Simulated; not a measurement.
# CH₅ClOSeSi: one molecule under many settings

How do the results and run time of CH₅ClOSeSi respond when the settings are drawn wide?

Method: the settings change from run to run; program: unnamed code, Gaussian basis.

## (1) The geometry

The geometry comes from an earlier relaxation with PBE0-D4 in a triple-zeta def2 set; it is a stationary point, not always the lowest conformer.

SMILES `OC[SiH](Cl)[SeH]`, 10 atoms, charge 0, spin multiplicity 1.

Atoms are counted from 1 here; the program's logs count them from 0.

Bond lengths: O1–C2 1.416 Å, O1–H6 0.961 Å, C2–Si3 1.885 Å, C2–H7 1.100 Å, C2–H8 1.094 Å, Si3–Cl4 2.052 Å, Si3–Se5 2.269 Å, Si3–H9 1.484 Å, Se5–H10 1.470 Å. Angles: C2–O1–H6 109.0°, O1–C2–Si3 113.3°, O1–C2–H7 112.4°, O1–C2–H8 106.7°, Si3–C2–H7 108.8°, Si3–C2–H8 108.9°, H7–C2–H8 106.5°, C2–Si3–Cl4 108.8°, C2–Si3–Se5 111.3°, C2–Si3–H9 110.9°, Cl4–Si3–Se5 112.8°, Cl4–Si3–H9 107.7°, Se5–Si3–H9 105.2°, Si3–Se5–H10 92.3°.

Coordinates:

```mol
CH5ClOSeSi
  3D, bonds by distance, orders not assigned

 10  9  0  0  0  0  0  0  0  0999 V2000
   -0.1416    0.1286    2.0814 O   0  0
   -0.5572    0.3492    0.7462 C   0  0
    0.5449   -0.4971   -0.5280 Si  0  0
    2.4707    0.1663   -0.2801 Cl  0  0
   -0.2320   -0.1759   -2.6350 Se  0  0
   -0.2105   -0.8090    2.2787 H   0  0
   -1.5982    0.0394    0.5748 H   0  0
   -0.5228    1.4299    0.5814 H   0  0
    0.5455   -1.9686   -0.3332 H   0  0
   -0.2155    1.2861   -2.4831 H   0  0
  1  2  8  0
  2  3  8  0
  3  4  8  0
  3  5  8  0
  1  6  8  0
  2  7  8  0
  2  8  8  0
  3  9  8  0
  5 10  8  0
M  END
```

## (2) B3LYP/def2-mTZVP

Options: finite nuclei, a point charge of 1.00 e beside it.

in.yaml reads:

```yaml
crystal:
  periodic: [false, false, false]
  atoms:
    - {symbol: O, position_ang: [-0.141576, 0.128552, 2.081362]}
    - {symbol: C, position_ang: [-0.557220, 0.349238, 0.746186]}
    - {symbol: Si, position_ang: [0.544867, -0.497084, -0.527991]}
    - {symbol: Cl, position_ang: [2.470695, 0.166300, -0.280092]}
    - {symbol: Se, position_ang: [-0.231967, -0.175859, -2.635037]}
    - {symbol: H, position_ang: [-0.210495, -0.809044, 2.278663]}
    - {symbol: H, position_ang: [-1.598237, 0.039354, 0.574787]}
    - {symbol: H, position_ang: [-0.522830, 1.429857, 0.581361]}
    - {symbol: H, position_ang: [0.545512, -1.968551, -0.333186]}
    - {symbol: H, position_ang: [-0.215549, 1.286138, -2.483051]}
basis:
  gaussian: {orbitals: def2-mTZVP, nuclear_model: gaussian, point_charges: [{charge: 1.00, position_ang: [7.062, -0.360, 0.987]}]}
hamiltonian: {xc: {name: B3LYP}}
output: {forces: true}
```

Launch:

```sh
> dft run in.yaml --threads 4 --pin off --events-out ev --progress --plain --max-ram 10444MiB
```

Output (excerpt; [...] marks lines left out):

```text
Functional definition: B3LYP
  name "B3LYP"
  cite "Stephens, Devlin, Chabalowski & Frisch, J. Phys. Chem. 98, 11623 (1994) doi:10.1021/j100096a001"
  cite "Becke, Phys. Rev. A 38, 3098 (1988) doi:10.1103/PhysRevA.38.3098"
  cite "Lee, Yang & Parr, Phys. Rev. B 37, 785 (1988) doi:10.1103/PhysRevB.37.785"
  cite "Vosko, Wilk & Nusair, Can. J. Phys. 58, 1200 (1980) doi:10.1139/p80-159"
[...]
1264 factors; integrals over basis functions are off by at most 1.1e-3 eV
[...]
mean field -88920.32238278 eV, -3267.7615752080 hartree, gradient 3.0e-5 eV, S^2 0.000000; 0 other end points of the search recorded, 0 dependent functions left out
[...]
reference -88920.32266426 eV, -3267.7615855519 hartree; 42, 42 occupied and 96, 96 virtual orbitals, 1264 factors
Total energy: -88920.32266426 eV, -3267.7615855519 hartree
Atom 0 at    -0.141576     0.128552     2.081362 Å, force     0.237099     0.207088     0.342262 eV/Å
Atom 1 at    -0.557220     0.349238     0.746186 Å, force    -0.181042     0.209472    -0.313158 eV/Å
Atom 2 at     0.544867    -0.497084    -0.527991 Å, force    -0.936003    -0.527462    -0.179029 eV/Å
Atom 3 at     2.470695     0.166300    -0.280092 Å, force     1.023849     0.274558     0.177973 eV/Å
Atom 4 at    -0.231967    -0.175859    -2.635037 Å, force    -0.019313    -0.196322    -0.257922 eV/Å
Atom 5 at    -0.210495    -0.809044     2.278663 Å, force    -0.115045    -0.307978     0.161898 eV/Å
Atom 6 at    -1.598237     0.039354     0.574787 Å, force     0.057479     0.021141     0.024987 eV/Å
Atom 7 at    -0.522830     1.429857     0.581361 Å, force    -0.058912    -0.023527     0.052008 eV/Å
Atom 8 at     0.545512    -1.968551    -0.333186 Å, force     0.096032     0.088737     0.023025 eV/Å
Atom 9 at    -0.215549     1.286138    -2.483051 Å, force    -0.023201     0.240530    -0.011815 eV/Å
Dipole moment:    -0.653868    -0.143371    -0.098137 e Å
```

Run time: 2.8 s. Hardware: 4 threads of Arm Neoverse V1, shared host.

Largest force 1.089 eV/Å, dipole 3.25 D.

## (3) wB97X/ANO-RCC-VTZP

Set apart from the defaults: multiplicity 3.

in.yaml, as its differences from that of step 2:

```diff
@@ -14,4 +14,4 @@
 basis:
-  gaussian: {orbitals: def2-mTZVP, nuclear_model: gaussian, point_charges: [{charge: 1.00, position_ang: [7.062, -0.360, 0.987]}]}
-hamiltonian: {xc: {name: B3LYP}}
-output: {forces: true}
+  gaussian: {orbitals: ANO-RCC-VTZP}
+magnetization: {spin_polarized: true, initial_magnetization: 2}
+hamiltonian: {xc: {name: wB97X}}
```

Same command.

Output (excerpt; [...] marks lines left out):

```text
Functional definition: wB97X
  name "wB97X"
  cite "Chai & Head-Gordon, J. Chem. Phys. 128, 084106 (2008) doi:10.1063/1.2834918"
  cite "Becke, J. Chem. Phys. 107, 8554 (1997) doi:10.1063/1.475007"
[...]
  # The coefficients of nought are those of the uniform gas.
[...]
      + exact_x_lr(omega)
[...]
      + integral(e_c_pw_opposite_spin*poly(b97_u_opposite, 1, cos1, cos2, cos3, cos4))
1852 factors; their error is unknown
461 factors; integrals over basis functions are off by at most 1.3e-5 eV
[...]
mean field -89743.93132480 eV, -3298.0286455649 hartree, gradient 2.5e-5 eV, S^2 2.005894; 4 other end points of the search recorded, 0 dependent functions left out
reference -89743.93129170 eV, -3298.0286443485 hartree; 43, 41 occupied and 198, 200 virtual orbitals, 1852 factors
Total energy: -89743.93129170 eV, -3298.0286443485 hartree
Relativity: scalar
```

Run time: 1.7 min. Hardware: 4 threads of Arm Neoverse V1, shared host; peak memory 2.6 GiB.

⟨S²⟩ 2.006.

## (4) B2GP-PLYP/STO-3G

Set apart from the defaults: charge +1, multiplicity 2, atoms shaken by 0.15 Å, finite nuclei, relativity set to none.

in.yaml reads:

```yaml
crystal:
  periodic: [false, false, false]
  atoms:
    - {symbol: O, position_ang: [-0.309208, 0.295250, 1.999707]}
    - {symbol: C, position_ang: [-0.717858, 0.249421, 0.656989]}
    - {symbol: Si, position_ang: [0.690758, -0.609820, -0.662100]}
    - {symbol: Cl, position_ang: [2.413584, -0.203450, -0.222839]}
    - {symbol: Se, position_ang: [-0.160754, -0.401028, -2.817887]}
    - {symbol: H, position_ang: [-0.049251, -0.908689, 2.345418]}
    - {symbol: H, position_ang: [-1.546352, 0.280453, 0.627843]}
    - {symbol: H, position_ang: [-0.559620, 1.161055, 0.520683]}
    - {symbol: H, position_ang: [0.384512, -1.919351, -0.348476]}
    - {symbol: H, position_ang: [-0.084003, 1.004344, -2.832019]}
basis:
  gaussian: {orbitals: STO-3G, nuclear_model: gaussian}
total_charge: 1
magnetization: {spin_polarized: true, initial_magnetization: 1}
hamiltonian: {xc: {name: B2GP-PLYP}, pseudopotentials: {relativity: none}}
```

Same command.

Output (excerpt; [...] marks lines left out):

```text
Functional definition: B2GP-PLYP
  name "B2GP-PLYP"
  cite "Karton, Tarnopolsky, Lamère, Schatz & Martin, J. Phys. Chem. A 112, 12868 (2008) doi:10.1021/jp801805p"
  cite "Becke, Phys. Rev. A 38, 3098 (1988) doi:10.1103/PhysRevA.38.3098"
  cite "Lee, Yang & Parr, Phys. Rev. B 37, 785 (1988) doi:10.1103/PhysRevB.37.785"
[...]
589 factors; integrals over basis functions are off by at most 3.6e-5 eV
[...]
mean field -87877.80378777 eV, -3229.4497234857 hartree, gradient 2.7e-6 eV, S^2 0.769302; 3 other end points of the search recorded, 0 dependent functions left out
21 core orbitals not correlated: weight in the atoms' cores, before any rotation towards them, 0.999 or more for the frozen orbitals, at most 0.000 for the correlated occupied ones
reference -87877.80389112 eV, -3229.4497272839 hartree; 21, 20 occupied and 9, 10 virtual orbitals, 589 factors
second order -5.16308070 eV of doubles, -0.00000000 eV of singles
Total energy: -87879.66260018 eV, -3229.5180335817 hartree
```

Run time: 2.3 s. Hardware: 4 threads of Arm Neoverse V1, shared host.

⟨S²⟩ 0.769.

## (5) MP2/def2-TZVPP

in.yaml reads:

```yaml
crystal:
  periodic: [false, false, false]
  atoms:
    - {symbol: O, position_ang: [-0.141576, 0.128552, 2.081362]}
    - {symbol: C, position_ang: [-0.557220, 0.349238, 0.746186]}
    - {symbol: Si, position_ang: [0.544867, -0.497084, -0.527991]}
    - {symbol: Cl, position_ang: [2.470695, 0.166300, -0.280092]}
    - {symbol: Se, position_ang: [-0.231967, -0.175859, -2.635037]}
    - {symbol: H, position_ang: [-0.210495, -0.809044, 2.278663]}
    - {symbol: H, position_ang: [-1.598237, 0.039354, 0.574787]}
    - {symbol: H, position_ang: [-0.522830, 1.429857, 0.581361]}
    - {symbol: H, position_ang: [0.545512, -1.968551, -0.333186]}
    - {symbol: H, position_ang: [-0.215549, 1.286138, -2.483051]}
basis:
  gaussian: {orbitals: def2-TZVPP}
hamiltonian: {xc: {name: HF}}
correlation: {method: mp2}
```

Launched as before.

Output:

```text
Functional definition: HF
  name "HF"
  cite "Fock, Z. Phys. 61, 126 (1930) doi:10.1007/BF01340294"
  parent pbe
  exchange = exact_x
  correlation = 0
1596 factors; integrals over basis functions are off by at most 1.3e-3 eV
mean field evaluation 1: about -88816.4125 eV, gradient 3.4e1 eV
mean field evaluation 2: about -88816.7472 eV, gradient 3.4e1 eV
mean field evaluation 4: about -88819.6543 eV, gradient 4.0e0 eV
mean field evaluation 8: about -88819.7194 eV, gradient 2.9e-1 eV
mean field -88819.71987687 eV, -3264.0645013066 hartree, gradient 5.8e-6 eV, S^2 0.000000; 0 other end points of the search recorded, 0 dependent functions left out
21 core orbitals not correlated: weight in the atoms' cores, before any rotation towards them, 1.000 or more for the frozen orbitals, at most 0.000 for the correlated occupied ones
reference -88819.71987687 eV, -3264.0645013066 hartree; 21, 21 occupied and 222, 222 virtual orbitals, 1596 factors
second order -27.12598550 eV of doubles, -0.00000000 eV of singles
Total energy: -88846.84586237 eV, -3265.0613628869 hartree
```

It took 5.5 s on 4 threads of Arm Neoverse V1, shared host; peak memory 0.74 GiB.

## (6) HSE06/pcseg-2

Set apart from the defaults: multiplicity 3, restricted open-shell orbitals, high accuracy.

in.yaml, as its differences from that of step 5:

```diff
@@ -14,4 +14,6 @@
 basis:
-  gaussian: {orbitals: def2-TZVPP}
-hamiltonian: {xc: {name: HF}}
-correlation: {method: mp2}
+  gaussian: {orbitals: pcseg-2}
+magnetization: {spin_polarized: false, initial_magnetization: 2}
+hamiltonian: {xc: {name: HSE06}}
+accuracy: high
+output: {forces: true}
```

The command is unchanged.

Output (excerpt; [...] marks lines left out):

```text
Functional definition: HSE06
  name "HSE06"
  cite "Heyd, Scuseria & Ernzerhof, J. Chem. Phys. 118, 8207 (2003) doi:10.1063/1.1564060"
  cite "Krukau, Vydrov, Izmaylov & Scuseria, J. Chem. Phys. 125, 224106 (2006) doi:10.1063/1.2404663"
  cite "Heyd & Scuseria, J. Chem. Phys. 120, 7274 (2004) doi:10.1063/1.1668634"
  cite "Ernzerhof & Perdew, J. Chem. Phys. 109, 3313 (1998) doi:10.1063/1.476928"
  cite "Perdew, Burke & Ernzerhof, Phys. Rev. Lett. 77, 3865 (1996) doi:10.1103/PhysRevLett.77.3865"
  parent pbe
[...]
  # The whole range is PBE's own exchange, as in plane waves. The composition of these papers is wPBEh.
[...]
4290 factors; integrals over basis functions are off by at most 3.9e-8 eV
120 factors; integrals over basis functions are off by at most 2.1e-9 eV
[...]
Atom 0 at    -0.141576     0.128552     2.081362 Å, force     0.017347    -0.189478    -0.114310 eV/Å
Atom 1 at    -0.557220     0.349238     0.746186 Å, force    -0.421414     0.121338     0.100085 eV/Å
Atom 2 at     0.544867    -0.497084    -0.527991 Å, force     0.380574    -0.240018     0.915411 eV/Å
Atom 3 at     2.470695     0.166300    -0.280092 Å, force     0.287803     0.119838    -0.053713 eV/Å
Atom 4 at    -0.231967    -0.175859    -2.635037 Å, force    -0.652680    -4.379338    -1.596006 eV/Å
Atom 5 at    -0.210495    -0.809044     2.278663 Å, force    -0.001851     0.097154     0.027693 eV/Å
Atom 6 at    -1.598237     0.039354     0.574787 Å, force    -0.001878     0.052400     0.103111 eV/Å
Atom 7 at    -0.522830     1.429857     0.581361 Å, force     0.028639    -0.032730    -0.048196 eV/Å
Atom 8 at     0.545512    -1.968551    -0.333186 Å, force     0.049928     0.107654    -0.041523 eV/Å
Atom 9 at    -0.215549     1.286138    -2.483051 Å, force     0.313533     4.343179     0.707447 eV/Å
Dipole moment:    -0.371656    -0.351608     0.030364 e Å
```

Wall time 73 s (4 threads of Arm Neoverse V1, shared host); peak memory 2.1 GiB.

Largest force 4.707 eV/Å, dipole 2.46 D.

[end of part 1 of 2]
